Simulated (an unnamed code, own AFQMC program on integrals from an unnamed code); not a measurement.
**PdSiH3+ (singlet): AFQMC on the coupled-cluster ladder, def2-TZVP**

Aim: compute PdSiH3+ (singlet) with auxiliary-field quantum Monte Carlo on the same integrals as coupled cluster, and set the energies side by side.

Computed with the unnamed code, Gaussian basis, and an in-house AFQMC program on its integrals; all values are calculated. Level: def2-TZVP, frozen cores.

The runs, in order: CCSD(T) on RHF; PBE (unrestricted); r2SCAN (unrestricted); CCSDT(Q) on RHF; PBE0 (unrestricted); B3LYP (unrestricted); CCSD(T) on RHF; CCSD(T) on RHF; wB97M-V (unrestricted); B2PLYP (unrestricted); Phaseless AFQMC, CISD trial on RHF; UHF; CCSD(T) on UHF; CCSDT(Q) on UHF.

3 further runs of the same task are left out: 3 that didn't finish.

### 1 What is computed

The geometry is a PBE0/def2-TZVP stationary point (not a proven minimum). No spin-orbit coupling is included. Elements past krypton take def2 core potentials.

5 atoms, charge 1, spin multiplicity 1.

Atoms are counted from 1 here; the program's logs count them from 0.

Bond lengths: Pd1–Si2 2.178 Å, Pd1–H5 1.643 Å, Si2–H3 1.477 Å, Si2–H4 1.477 Å, Si2–H5 1.719 Å. Angles: Si2–Pd1–H5 51.2°, Pd1–Si2–H3 122.5°, Pd1–Si2–H4 122.5°, Pd1–Si2–H5 48.1°, H3–Si2–H4 113.8°, H3–Si2–H5 115.7°, H4–Si2–H5 115.7°, Pd1–H5–Si2 80.7°.

### 2 CCSD(T) on RHF

Contents of in.yaml:

```yaml
crystal:
  periodic: [false, false, false]
  atoms:
    - {symbol: Pd, position_ang: [-0.008441, 0.000000, 0.495778]}
    - {symbol: Si, position_ang: [-0.002884, 0.000000, -1.681844]}
    - {symbol: H, position_ang: [-0.151027, -1.237209, -2.475232]}
    - {symbol: H, position_ang: [-0.151027, 1.237209, -2.475232]}
    - {symbol: H, position_ang: [1.273663, 0.000000, -0.531265]}
basis:
  gaussian: {orbitals: def2-TZVP}
total_charge: 1
magnetization: {spin_polarized: false}
correlation: {method: ccsd_t, electrons: outside_noble_gas, hamiltonian_folder: ham}
```

Run with:

```
dft run in.yaml --threads 1 --pin off --events-out ev --progress --plain --max-ram 15360MiB --backend cuda --devices 0, --max-vram 18GiB
```

The log of the run, cut to the lines that bear on the results:

```text
Functional definition: HF
  name "HF"
  cite "Fock, Z. Phys. 61, 126 (1930) doi:10.1007/BF01340294"
  parent pbe
[...]
755 factors; integrals over basis functions are off by at most 1.0e-3 eV
[...]
mean field -11359.13818602 eV, -417.4406288357 hartree, gradient 2.0e-6 eV, S^2 0.000000; 0 other end points of the search recorded, 0 dependent functions left out; unrestricted orbitals would lower it
9 core orbitals not correlated: weight in the atoms' cores, before any rotation towards them, 1.000 or more for the frozen orbitals, at most 0.000 for the correlated occupied ones
reference -11359.13818602 eV, -417.4406288357 hartree; 8, 8 occupied and 78, 78 virtual orbitals, 755 factors
second order -11.63801301 eV of doubles, -0.00000000 eV of singles
cycle   1  -11.04643706 eV  change    5.9e-1 eV  update   1.2e-1
[...]
cycle  15  -11.55292664 eV  change    6.9e-6 eV  update   9.0e-6
perturbative correction -0.45518251 eV, -0.0167276488 hartree
Total energy: -11371.14629517 eV, -417.8819187078 hartree
```

It took 3.5 s on 1 × NVIDIA H100 80GB HBM3 with 1 thread of AMD EPYC 7R13 (Zen 3), shared host; peak host memory 0.81 GiB.

From the report: correlation -12.0081 eV; T1 0.021; largest double amplitude 0.04.

This run also writes the integrals to the folder ham.

### 3 PBE (unrestricted)

in.yaml, as its differences from that of step 2:

```diff
@@ -11,3 +11,4 @@
 total_charge: 1
-magnetization: {spin_polarized: false}
-correlation: {method: ccsd_t, electrons: outside_noble_gas, hamiltonian_folder: ham}
+magnetization: {spin_polarized: true, initial_magnetization: 0}
+hamiltonian: {xc: {name: PBE}}
+output: {orbitals: {seedname: orbitals}}
```

Run with:

```
dft run in.yaml --threads 1 --pin off --events-out ev --progress --plain --max-ram 5120MiB --backend cpu
```

The log of the run:

```text
Functional definition: PBE
  name "PBE"
  cite "Perdew, Burke & Ernzerhof, Phys. Rev. Lett. 77, 3865 (1996) doi:10.1103/PhysRevLett.77.3865"
  parent pbe
  parameter kappa = 0.804
  parameter beta = 0.06672455060314922
  exchange = pbe_x(kappa = kappa, mu = beta*pi^2/3)
  correlation = pbe_c(beta = beta)
743 factors; their error is unknown
mean field evaluation 1: about -11379.2566 eV, gradient 7.0e1 eV
mean field evaluation 2: about -10903.8450 eV, gradient 2.4e2 eV
mean field evaluation 4: about -11390.9934 eV, gradient 3.3e1 eV
mean field evaluation 8: about -11395.5372 eV, gradient 5.3e-1 eV
mean field evaluation 16: about -11395.5282 eV, gradient 2.5e-5 eV
mean field evaluation 32: about -11393.9225 eV, gradient 3.3e0 eV
mean field -11395.52817390 eV, -418.7779362244 hartree, gradient 2.5e-5 eV, S^2 0.000000; 2 other end points of the search recorded, 0 dependent functions left out
reference -11395.52821564 eV, -418.7779377581 hartree; 17, 17 occupied and 78, 78 virtual orbitals, 743 factors
Total energy: -11395.52821564 eV, -418.7779377581 hartree
```

Wall time 3.7 s (1 thread of AMD EPYC 7R13 (Zen 3), shared host); peak memory 0.73 GiB.

From the report: ⟨S²⟩ of the determinant 0.000 (pure singlet: 0.00).

### 4 r2SCAN (unrestricted)

in.yaml, as its differences from that of step 3:

```diff
@@ -12,3 +12,2 @@
 magnetization: {spin_polarized: true, initial_magnetization: 0}
-hamiltonian: {xc: {name: PBE}}
-output: {orbitals: {seedname: orbitals}}
+hamiltonian: {xc: {name: r2SCAN}}
```

The command is unchanged.

The log of the run:

```text
Functional definition: r2SCAN
  name "r2SCAN"
  cite "Furness, Kaplan, Ning, Perdew & Sun, J. Phys. Chem. Lett. 11, 8208 (2020) doi:10.1021/acs.jpclett.0c02405"
  cite "Furness, Kaplan, Ning, Perdew & Sun, J. Phys. Chem. Lett. 11, 9248 (2020) doi:10.1021/acs.jpclett.0c03077"
  parent r2scan
  parameter k0 = 0.174
  parameter k1 = 0.065
  parameter a1 = 4.9479
  exchange = r2scan_x(k0 = k0, k1 = k1, a1 = a1)
  correlation = r2scan_c
743 factors; their error is unknown
mean field evaluation 1: about -11383.7213 eV, gradient 7.0e1 eV
mean field evaluation 2: about -10923.8257 eV, gradient 2.4e2 eV
mean field evaluation 4: about -11395.8404 eV, gradient 3.0e1 eV
mean field evaluation 8: about -11399.5476 eV, gradient 3.5e-1 eV
mean field evaluation 16: about -11399.5393 eV, gradient 4.2e-5 eV
mean field evaluation 32: about -11398.4825 eV, gradient 7.9e0 eV
mean field -11399.53934160 eV, -418.9253439185 hartree, gradient 3.3e-6 eV, S^2 0.000000; 2 other end points of the search recorded, 0 dependent functions left out
reference -11399.53935630 eV, -418.9253444587 hartree; 17, 17 occupied and 78, 78 virtual orbitals, 743 factors
Total energy: -11399.53935630 eV, -418.9253444587 hartree
```

Wall time 8.5 s (1 thread of AMD EPYC 7R13 (Zen 3), shared host); peak memory 0.73 GiB.

From the report: ⟨S²⟩ of the determinant 0.000 (pure singlet: 0.00).

### 5 CCSDT(Q) on RHF

in.yaml, as its differences from that of step 4:

```diff
@@ -11,3 +11,3 @@
 total_charge: 1
-magnetization: {spin_polarized: true, initial_magnetization: 0}
-hamiltonian: {xc: {name: r2SCAN}}
+magnetization: {spin_polarized: false}
+correlation: {method: ccsdt_q, electrons: outside_noble_gas}
```

Run with:

```
dft run in.yaml --threads 1 --pin off --events-out ev --progress --plain --max-ram 15360MiB --backend cuda --devices 0, --max-vram 18GiB
```

The log of the run, cut to the lines that bear on the results:

```text
Functional definition: HF
  name "HF"
  cite "Fock, Z. Phys. 61, 126 (1930) doi:10.1007/BF01340294"
  parent pbe
[...]
1477 factors; integrals over basis functions are off by at most 2.1e-7 eV
[...]
mean field -11359.13821884 eV, -417.4406300421 hartree, gradient 2.1e-6 eV, S^2 0.000000; 0 other end points of the search recorded, 0 dependent functions left out; unrestricted orbitals would lower it
9 core orbitals not correlated: weight in the atoms' cores, before any rotation towards them, 1.000 or more for the frozen orbitals, at most 0.000 for the correlated occupied ones
reference -11359.13821884 eV, -417.4406300421 hartree; 8, 8 occupied and 78, 78 virtual orbitals, 1477 factors
second order -11.63804738 eV of doubles, -0.00000000 eV of singles
cycle   1  -11.04642031 eV  change    5.9e-1 eV  update   1.4e-1
[...]
cycle  22  -12.01662429 eV  change    2.5e-9 eV  update   1.7e-6
perturbative correction -0.02986615 eV, -0.0010975606 hartree
Total energy: -11371.18470928 eV, -417.8833304004 hartree
```

Run time: 11 s. Hardware: 1 × NVIDIA H100 80GB HBM3 with 1 thread of AMD EPYC 7R13 (Zen 3), shared host; peak host memory 0.83 GiB.

From the report: correlation -12.0465 eV; T1 0.022; largest double amplitude 0.06.

### 6 PBE0 (unrestricted)

in.yaml, as its differences from that of step 5:

```diff
@@ -11,3 +11,4 @@
 total_charge: 1
-magnetization: {spin_polarized: false}
-correlation: {method: ccsdt_q, electrons: outside_noble_gas}
+magnetization: {spin_polarized: true, initial_magnetization: 0}
+hamiltonian: {xc: {name: PBE0}}
+output: {orbitals: {seedname: orbitals}}
```

Run with:

```
dft run in.yaml --threads 1 --pin off --events-out ev --progress --plain --max-ram 5120MiB --backend cpu
```

The log of the run:

```text
Functional definition: PBE0
  name "PBE0"
  cite "Adamo & Barone, J. Chem. Phys. 110, 6158 (1999) doi:10.1063/1.478522"
  cite "Perdew, Burke & Ernzerhof, Phys. Rev. Lett. 77, 3865 (1996) doi:10.1103/PhysRevLett.77.3865"
  parent pbe
  parameter a = 0.25
  parameter kappa = 0.804
  parameter beta = 0.06672455060314922
  exchange = (1 - a)*pbe_x(kappa = kappa, mu = beta*pi^2/3) + a*exact_x
  correlation = pbe_c(beta = beta)
805 factors; their error is unknown
mean field evaluation 1: about -11380.5129 eV, gradient 6.7e1 eV
mean field evaluation 2: about -10968.4585 eV, gradient 2.6e2 eV
mean field evaluation 4: about -11394.1375 eV, gradient 1.8e1 eV
mean field evaluation 8: about -11395.3380 eV, gradient 6.1e-2 eV
mean field evaluation 16: about -11395.4240 eV, gradient 3.2e-5 eV
mean field -11395.42397356 eV, -418.7741069326 hartree, gradient 9.9e-6 eV, S^2 0.000000; 1 other end points of the search recorded, 0 dependent functions left out
reference -11395.42400410 eV, -418.7741080549 hartree; 17, 17 occupied and 78, 78 virtual orbitals, 805 factors
Total energy: -11395.42400410 eV, -418.7741080549 hartree
```

It took 3 s on 1 thread of AMD EPYC 7R13 (Zen 3), shared host; peak memory 0.73 GiB.

From the report: ⟨S²⟩ of the determinant 0.000 (pure singlet: 0.00).

### 7 B3LYP (unrestricted)

in.yaml, as its differences from that of step 6:

```diff
@@ -12,3 +12,2 @@
 magnetization: {spin_polarized: true, initial_magnetization: 0}
-hamiltonian: {xc: {name: PBE0}}
-output: {orbitals: {seedname: orbitals}}
+hamiltonian: {xc: {name: B3LYP}}
```

Launched as before.

The log of the run, cut to the lines that bear on the results:

```text
Functional definition: B3LYP
  name "B3LYP"
  cite "Stephens, Devlin, Chabalowski & Frisch, J. Phys. Chem. 98, 11623 (1994) doi:10.1021/j100096a001"
  cite "Becke, Phys. Rev. A 38, 3098 (1988) doi:10.1103/PhysRevA.38.3098"
  cite "Lee, Yang & Parr, Phys. Rev. B 37, 785 (1988) doi:10.1103/PhysRevB.37.785"
  cite "Vosko, Wilk & Nusair, Can. J. Phys. 58, 1200 (1980) doi:10.1139/p80-159"
[...]
752 factors; their error is unknown
[...]
mean field -11400.98651393 eV, -418.9785265208 hartree, gradient 4.9e-5 eV, S^2 0.000000; 1 other end points of the search recorded, 0 dependent functions left out
reference -11400.98674812 eV, -418.9785351271 hartree; 17, 17 occupied and 78, 78 virtual orbitals, 752 factors
Total energy: -11400.98674812 eV, -418.9785351271 hartree
```

It took 3.2 s on 1 thread of AMD EPYC 7R13 (Zen 3), shared host; peak memory 0.73 GiB.

From the report: ⟨S²⟩ of the determinant 0.000 (pure singlet: 0.00).

### 8 CCSD(T) on RHF

in.yaml, as its differences from that of step 7:

```diff
@@ -9,5 +9,5 @@
 basis:
-  gaussian: {orbitals: def2-TZVP}
+  gaussian: {orbitals: def2-TZVPP}
 total_charge: 1
-magnetization: {spin_polarized: true, initial_magnetization: 0}
-hamiltonian: {xc: {name: B3LYP}}
+magnetization: {spin_polarized: false}
+correlation: {method: ccsd_t, electrons: outside_noble_gas}
```

Run with:

```
dft run in.yaml --threads 1 --pin off --events-out ev --progress --plain --max-ram 15360MiB --backend cuda --devices 0, --max-vram 18GiB
```

The log of the run, cut to the lines that bear on the results:

```text
Functional definition: HF
  name "HF"
  cite "Fock, Z. Phys. 61, 126 (1930) doi:10.1007/BF01340294"
  parent pbe
[...]
872 factors; integrals over basis functions are off by at most 1.5e-3 eV
[...]
mean field -11359.20083170 eV, -417.4429310221 hartree, gradient 2.2e-6 eV, S^2 0.000000; 1 other end points of the search recorded, 0 dependent functions left out; unrestricted orbitals would lower it
9 core orbitals not correlated: weight in the atoms' cores, before any rotation towards them, 1.000 or more for the frozen orbitals, at most 0.000 for the correlated occupied ones
reference -11359.20083170 eV, -417.4429310221 hartree; 8, 8 occupied and 123, 123 virtual orbitals, 872 factors
second order -14.16807236 eV of doubles, -0.00000000 eV of singles
cycle   1  -13.07856677 eV  change     1.1e0 eV  update   1.2e-1
[...]
cycle  15  -13.64469652 eV  change    3.9e-6 eV  update   7.9e-6
perturbative correction -0.67015848 eV, -0.0246278700 hartree
Total energy: -11373.51568670 eV, -417.9689922405 hartree
```

Run time: 3.9 s. Hardware: 1 × NVIDIA H100 80GB HBM3 with 1 thread of AMD EPYC 7R13 (Zen 3), shared host; peak host memory 0.81 GiB.

From the report: correlation -14.3149 eV; T1 0.020; largest double amplitude 0.04.

### 9 CCSD(T) on RHF

in.yaml, as its differences from that of step 8:

```diff
@@ -9,3 +9,3 @@
 basis:
-  gaussian: {orbitals: def2-TZVPP}
+  gaussian: {orbitals: "def2-QZVPP.json"}
 total_charge: 1
```

Same command.

The log of the run, cut to the lines that bear on the results:

```text
Functional definition: HF
  name "HF"
  cite "Fock, Z. Phys. 61, 126 (1930) doi:10.1007/BF01340294"
  parent pbe
[...]
1531 factors; integrals over basis functions are off by at most 8.0e-4 eV
[...]
mean field -11359.50603646 eV, -417.4541470900 hartree, gradient 1.3e-6 eV, S^2 0.000000; 0 other end points of the search recorded, 0 dependent functions left out; unrestricted orbitals would lower it
9 core orbitals not correlated: weight in the atoms' cores, before any rotation towards them, 1.000 or more for the frozen orbitals, at most 0.000 for the correlated occupied ones
reference -11359.50603646 eV, -417.4541470900 hartree; 8, 8 occupied and 231, 231 virtual orbitals, 1531 factors
second order -15.17878112 eV of doubles, -0.00000000 eV of singles
cycle   1  -13.83681878 eV  change     1.3e0 eV  update   1.2e-1
[...]
cycle  15  -14.44943179 eV  change   -2.4e-6 eV  update   8.3e-6
perturbative correction -0.80050055 eV, -0.0294178525 hartree
Total energy: -11374.75596879 eV, -418.0145717665 hartree
```

Run time: 4.9 s. Hardware: 1 × NVIDIA H100 80GB HBM3 with 1 thread of AMD EPYC 7R13 (Zen 3), shared host; peak host memory 0.82 GiB.

From the report: correlation -15.2499 eV; T1 0.020; largest double amplitude 0.04.

[end of part 1 of 2]
